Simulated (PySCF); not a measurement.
# Solver options tried on KSb (triplet)

Aim: find out which solver settings change the answer for KSb (triplet).

Method: method and basis as typed in the scripts; program: PySCF 2.14.0.

4 further runs of the same task are left out: 1 for a known fault of the program, 3 that didn't finish.

## (1) The starting structure

KSb (triplet): 2 atoms, charge 0, spin multiplicity 3.

Bond lengths: K1–Sb2 3.310 Å.

## (2) The base run

Contents of input.py:

```python
from pyscf import gto, dft

mol = gto.M(
    atom='K 0 0 0; Sb 0 0 3.31',
    basis='sbkjc',
    ecp={'K': 'sbkjc', 'Sb': 'sbkjc'},
    charge=0,
    spin=2,
    symmetry=True,
    verbose=4,
)
mf = dft.UKS(mol, xc='r2scan')
mf.kernel()
mf.dip_moment()
print('orbital energies (hartree):', [e[max(0, n-3):n+3].round(4) for e, n in zip(mf.mo_energy, mol.nelec)])
```

Run with:

```bash
$ OMP_NUM_THREADS=1 python input.py
```

The log of this run is left out.

Base result: E(SCF) = -5.599114 Eh, 10 cycles, ⟨S²⟩ = 2.100, μ = 9.40 D.

The bond length is a typed value, not an optimised one. The triplet is typed in the script; nothing here shows that it is the ground state.

## (3) Convergence threshold 1e-16 hartree

Edit 1 changes convergence threshold: default → 1e-16 hartree.

Edit input.py of step 2 so:

```diff
@@ -12,2 +12,3 @@
 mf = dft.UKS(mol, xc='r2scan')
+mf.conv_tol = 1e-16
 mf.kernel()
```

Run with:

```bash
$ OMP_NUM_THREADS=1 python input.py
```

The program printed:

```text
[lines on the frontier levels of each cycle are left out]
PySCF version 2.14.0

[INPUT] verbose = 4
[INPUT] num. atoms = 2
[INPUT] num. electrons = 6
[INPUT] charge = 0
[INPUT] spin (= nelec alpha-beta = 2S) = 2
[INPUT] symmetry True subgroup None
[INPUT] Mole.unit = angstrom
[INPUT] Symbol           X                Y                Z      unit          X                Y                Z       unit  Magmom
[INPUT]  1 K      0.000000000000   0.000000000000   0.000000000000 AA    0.000000000000   0.000000000000   0.000000000000 Bohr   0.0
[INPUT]  2 Sb     0.000000000000   0.000000000000   3.310000000000 AA    0.000000000000   0.000000000000   6.254993472310 Bohr   0.0

nuclear repulsion = 0.799361345800604
point group symmetry = Coov
symmetry origin: [0.         0.         4.55720953]
symmetry axis x: [1. 0. 0.]
symmetry axis y: [0. 1. 0.]
symmetry axis z: [0. 0. 1.]
num. orbitals of irrep A1 = 8
num. orbitals of irrep E1x = 4
num. orbitals of irrep E1y = 4
number of shells = 8
number of NR pGTOs = 36
number of NR cGTOs = 16
basis = sbkjc
ecp = {'K': 'sbkjc', 'Sb': 'sbkjc'}

******** <class 'pyscf.dft.uks_symm.SymAdaptedUKS'> ********
method = SymAdaptedUKS
initial guess = minao
damping factor = 0
level_shift factor = 0
DIIS = <class 'pyscf.scf.diis.CDIIS'>
diis_start_cycle = 1
diis_space = 8
diis_damp = 0
SCF conv_tol = 1e-16
SCF conv_tol_grad = None
SCF max_cycles = 50
direct_scf = True
direct_scf_tol = 1e-13
number electrons alpha = 4  beta = 2
XC library pyscf.dft.libxc version 7.0.0
    S. Lehtola, C. Steigemann, M. J.T. Oliveira, and M. A.L. Marques.,  SoftwareX 7, 1–5 (2018)
XC functionals = r2scan
    J. W. Furness, A. D. Kaplan, J. Ning, J. P. Perdew, and J. Sun.,  J. Phys. Chem. Lett. 11, 8208-8215 (2020)
    J. W. Furness, A. D. Kaplan, J. Ning, J. P. Perdew, and J. Sun.,  J. Phys. Chem. Lett. 11, 9248-9248 (2020)
    J. W. Furness, A. D. Kaplan, J. Ning, J. P. Perdew, and J. Sun.,  J. Phys. Chem. Lett. 11, 8208-8215 (2020)
    J. W. Furness, A. D. Kaplan, J. Ning, J. P. Perdew, and J. Sun.,  J. Phys. Chem. Lett. 11, 9248-9248 (2020)
radial grids:
    Treutler-Ahlrichs [JCP 102, 346 (1995); DOI:10.1063/1.469408] (M4) radial grids

becke partition: Becke, JCP 88, 2547 (1988); DOI:10.1063/1.454033
pruning grids: <function nwchem_prune>
grids dens level: 3
symmetrized grids: True
atomic radii adjust function: <function treutler_atomic_radii_adjust>
small_rho_cutoff = 0
Freeze 0 electrons in irreps []
    6 free electrons in irreps A1 E1x E1y
Set gradient conv threshold to 1e-08
tot grids = 42000
init E= -5.4267782297169

cycle= 1 E= -5.59390203458604  delta_E= -0.167  |g|= 0.0344  |ddm|= 1.34
cycle= 2 E= -5.59301797688105  delta_E= 0.000884  |g|= 0.0487  |ddm|= 0.457
cycle= 3 E= -5.59847845108939  delta_E= -0.00546  |g|= 0.00515  |ddm|= 0.235
cycle= 4 E= -5.59891745298082  delta_E= -0.000439  |g|= 0.00567  |ddm|= 0.109
cycle= 5 E= -5.59910296467219  delta_E= -0.000186  |g|= 0.00157  |ddm|= 0.0809
cycle= 6 E= -5.59911273199  delta_E= -9.77e-06  |g|= 0.000505  |ddm|= 0.0203
cycle= 7 E= -5.59911390459659  delta_E= -1.17e-06  |g|= 6.83e-05  |ddm|= 0.00608
cycle= 8 E= -5.59911394518429  delta_E= -4.06e-08  |g|= 9.24e-06  |ddm|= 0.00155
cycle= 9 E= -5.59911394622711  delta_E= -1.04e-09  |g|= 4.03e-06  |ddm|= 0.000174
cycle= 10 E= -5.59911394627072  delta_E= -4.36e-11  |g|= 3.41e-07  |ddm|= 2.9e-05
cycle= 11 E= -5.59911394627224  delta_E= -1.52e-12  |g|= 8.51e-08  |ddm|= 8.48e-06
cycle= 12 E= -5.59911394627229  delta_E= -4.62e-14  |g|= 3.19e-09  |ddm|= 9.76e-07
cycle= 13 E= -5.59911394627229  delta_E= -3.55e-15  |g|= 1.55e-09  |ddm|= 5.48e-08
cycle= 14 E= -5.59911394627229  delta_E= 1.78e-15  |g|= 2.82e-09  |ddm|= 1.75e-08
cycle= 15 E= -5.59911394627228  delta_E= 1.24e-14  |g|= 2.62e-09  |ddm|= 2.65e-08
cycle= 16 E= -5.59911394627229  delta_E= -1.24e-14  |g|= 2.61e-09  |ddm|= 1.65e-08
cycle= 17 E= -5.59911394627228  delta_E= 7.99e-15  |g|= 3.77e-09  |ddm|= 2.22e-08
cycle= 18 E= -5.59911394627229  delta_E= -6.22e-15  |g|= 1.96e-09  |ddm|= 4.53e-08
cycle= 19 E= -5.59911394627228  delta_E= 7.11e-15  |g|= 9.02e-10  |ddm|= 1.38e-08
cycle= 20 E= -5.59911394627229  delta_E= -1.24e-14  |g|= 1.14e-09  |ddm|= 8.39e-09
cycle= 21 E= -5.59911394627229  delta_E=    0  |g|= 1.13e-09  |ddm|= 2.85e-09
Extra cycle  E= -5.59911394627229  delta_E=    0  |g|= 1.8e-09  |ddm|= 1.73e-08
converged SCF energy = -5.59911394627229  <S^2> = 2.0998421  2S+1 = 3.0658389
Dipole moment(X, Y, Z, Debye):  0.00000,  0.00000, -9.39863
orbital energies (hartree): [array([-0.1596, -0.1596, -0.1449, -0.0463, -0.0049, -0.0049]), array([-0.3732, -0.114 , -0.0756, -0.0756, -0.0651])]
```

It took 5.7 s on 1 thread of Arm Neoverse V1, shared host.

This run: E(SCF) = -5.599114 Eh (no change), 21 cycles, ⟨S²⟩ = 2.100, μ = 9.40 D.

## (4) Damping 0.2

Edit 2 changes damping: none → 0.2.

Edit input.py of step 2 so:

```diff
@@ -12,2 +12,4 @@
 mf = dft.UKS(mol, xc='r2scan')
+mf.damp = 0.2
+mf.diis_start_cycle = 8
 mf.kernel()
```

Run with:

```bash
$ OMP_NUM_THREADS=1 python input.py
```

The program printed:

```text
[lines on the frontier levels of each cycle are left out]
PySCF version 2.14.0

[INPUT] verbose = 4
[INPUT] num. atoms = 2
[INPUT] num. electrons = 6
[INPUT] charge = 0
[INPUT] spin (= nelec alpha-beta = 2S) = 2
[INPUT] symmetry True subgroup None
[INPUT] Mole.unit = angstrom
[INPUT] Symbol           X                Y                Z      unit          X                Y                Z       unit  Magmom
[INPUT]  1 K      0.000000000000   0.000000000000   0.000000000000 AA    0.000000000000   0.000000000000   0.000000000000 Bohr   0.0
[INPUT]  2 Sb     0.000000000000   0.000000000000   3.310000000000 AA    0.000000000000   0.000000000000   6.254993472310 Bohr   0.0

nuclear repulsion = 0.799361345800604
point group symmetry = Coov
symmetry origin: [0.         0.         4.55720953]
symmetry axis x: [1. 0. 0.]
symmetry axis y: [0. 1. 0.]
symmetry axis z: [0. 0. 1.]
num. orbitals of irrep A1 = 8
num. orbitals of irrep E1x = 4
num. orbitals of irrep E1y = 4
number of shells = 8
number of NR pGTOs = 36
number of NR cGTOs = 16
basis = sbkjc
ecp = {'K': 'sbkjc', 'Sb': 'sbkjc'}

******** <class 'pyscf.dft.uks_symm.SymAdaptedUKS'> ********
method = SymAdaptedUKS
initial guess = minao
damping factor = 0.2
level_shift factor = 0
DIIS = <class 'pyscf.scf.diis.CDIIS'>
diis_start_cycle = 8
diis_space = 8
diis_damp = 0
SCF conv_tol = 1e-09
SCF conv_tol_grad = None
SCF max_cycles = 50
direct_scf = True
direct_scf_tol = 1e-13
number electrons alpha = 4  beta = 2
XC library pyscf.dft.libxc version 7.0.0
    S. Lehtola, C. Steigemann, M. J.T. Oliveira, and M. A.L. Marques.,  SoftwareX 7, 1–5 (2018)
XC functionals = r2scan
    J. W. Furness, A. D. Kaplan, J. Ning, J. P. Perdew, and J. Sun.,  J. Phys. Chem. Lett. 11, 8208-8215 (2020)
    J. W. Furness, A. D. Kaplan, J. Ning, J. P. Perdew, and J. Sun.,  J. Phys. Chem. Lett. 11, 9248-9248 (2020)
    J. W. Furness, A. D. Kaplan, J. Ning, J. P. Perdew, and J. Sun.,  J. Phys. Chem. Lett. 11, 8208-8215 (2020)
    J. W. Furness, A. D. Kaplan, J. Ning, J. P. Perdew, and J. Sun.,  J. Phys. Chem. Lett. 11, 9248-9248 (2020)
radial grids:
    Treutler-Ahlrichs [JCP 102, 346 (1995); DOI:10.1063/1.469408] (M4) radial grids

becke partition: Becke, JCP 88, 2547 (1988); DOI:10.1063/1.454033
pruning grids: <function nwchem_prune>
grids dens level: 3
symmetrized grids: True
atomic radii adjust function: <function treutler_atomic_radii_adjust>
small_rho_cutoff = 0
Freeze 0 electrons in irreps []
    6 free electrons in irreps A1 E1x E1y
Set gradient conv threshold to 3.16228e-05
tot grids = 42000
init E= -5.4267782297169

cycle= 1 E= -5.59390203458604  delta_E= -0.167  |g|= 0.0344  |ddm|= 1.34
cycle= 2 E= -5.59620946079957  delta_E= -0.00231  |g|= 0.0299  |ddm|= 0.35
cycle= 3 E= -5.59719352414377  delta_E= -0.000984  |g|= 0.0226  |ddm|= 0.241
cycle= 4 E= -5.59769599823827  delta_E= -0.000502  |g|= 0.0236  |ddm|= 0.257
cycle= 5 E= -5.59797812167878  delta_E= -0.000282  |g|= 0.0194  |ddm|= 0.211
cycle= 6 E= -5.59809204400489  delta_E= -0.000114  |g|= 0.0206  |ddm|= 0.218
cycle= 7 E= -5.5981781833532  delta_E= -8.61e-05  |g|= 0.0185  |ddm|= 0.201
cycle= 8 E= -5.59684990059069  delta_E= 0.00133  |g|= 0.0302  |ddm|= 0.259
cycle= 9 E= -5.59504596363428  delta_E= 0.0018  |g|= 0.0393  |ddm|= 0.368
cycle= 10 E= -5.59909279073028  delta_E= -0.00405  |g|= 0.00196  |ddm|= 0.203
cycle= 11 E= -5.599112102943  delta_E= -1.93e-05  |g|= 0.000741  |ddm|= 0.0187
cycle= 12 E= -5.59911380890709  delta_E= -1.71e-06  |g|= 0.000167  |ddm|= 0.00452
cycle= 13 E= -5.59911394388273  delta_E= -1.35e-07  |g|= 1.76e-05  |ddm|= 0.00191
cycle= 14 E= -5.5991139460549  delta_E= -2.17e-09  |g|= 4.87e-06  |ddm|= 0.000282
cycle= 15 E= -5.59911394626681  delta_E= -2.12e-10  |g|= 9.35e-07  |ddm|= 9.22e-05
Extra cycle  E= -5.59911394627101  delta_E= -4.2e-12  |g|= 3.78e-07  |ddm|= 8.76e-06
converged SCF energy = -5.59911394627101  <S^2> = 2.0998385  2S+1 = 3.0658366
Dipole moment(X, Y, Z, Debye):  0.00000,  0.00000, -9.39869
orbital energies (hartree): [array([-0.1596, -0.1596, -0.1449, -0.0463, -0.0049, -0.0049]), array([-0.3732, -0.114 , -0.0756, -0.0756, -0.0651])]
```

It took 2.5 s on 1 thread of Arm Neoverse V1, shared host.

This run: E(SCF) = -5.599114 Eh (no change), 15 cycles, ⟨S²⟩ = 2.100, μ = 9.40 D.

The script also starts DIIS later, which adds to the count of cycles.

## (5) Side by side

| run | E(SCF) (hartree) | from base (eV) | cycles | gap, α spin (eV) | SCF dipole (D) |
| --- | --- | --- | --- | --- | --- |
| base | -5.599114 | 0 | 10 | 2.68 | 9.40 |
| convergence threshold 1e-16 hartree | -5.599114 | 0.0000 | 21 | 2.68 | 9.40 |
| damping 0.2 | -5.599114 | 0.0000 | 15 | 2.68 | 9.40 |

Wall time on 1 thread of Arm Neoverse V1, shared host, start-up included: base 2.2 s; convergence threshold 1e-16 hartree 5.7 s; damping 0.2 2.5 s.

Distance from each run's final energy (log10 hartree) by cycle:

| run | cycle 1 | cycle 2 | cycle 3 | cycle 5 | cycle 8 | cycle 12 |
| --- | --- | --- | --- | --- | --- | --- |
| base | -2.3 | -2.2 | -3.2 | -5.0 | -9.0 | done |
| convergence threshold 1e-16 hartree | -2.3 | -2.2 | -3.2 | -5.0 | -9.0 | < -11 |
| damping 0.2 | -2.3 | -2.5 | -2.7 | -2.9 | -2.6 | -6.9 |

In words: The SCF energy stays the same, to the digits that matter, with convergence threshold 1e-16 hartree or damping 0.2. The base needs 10 cycles and the run with damping 0.2 needs 15.
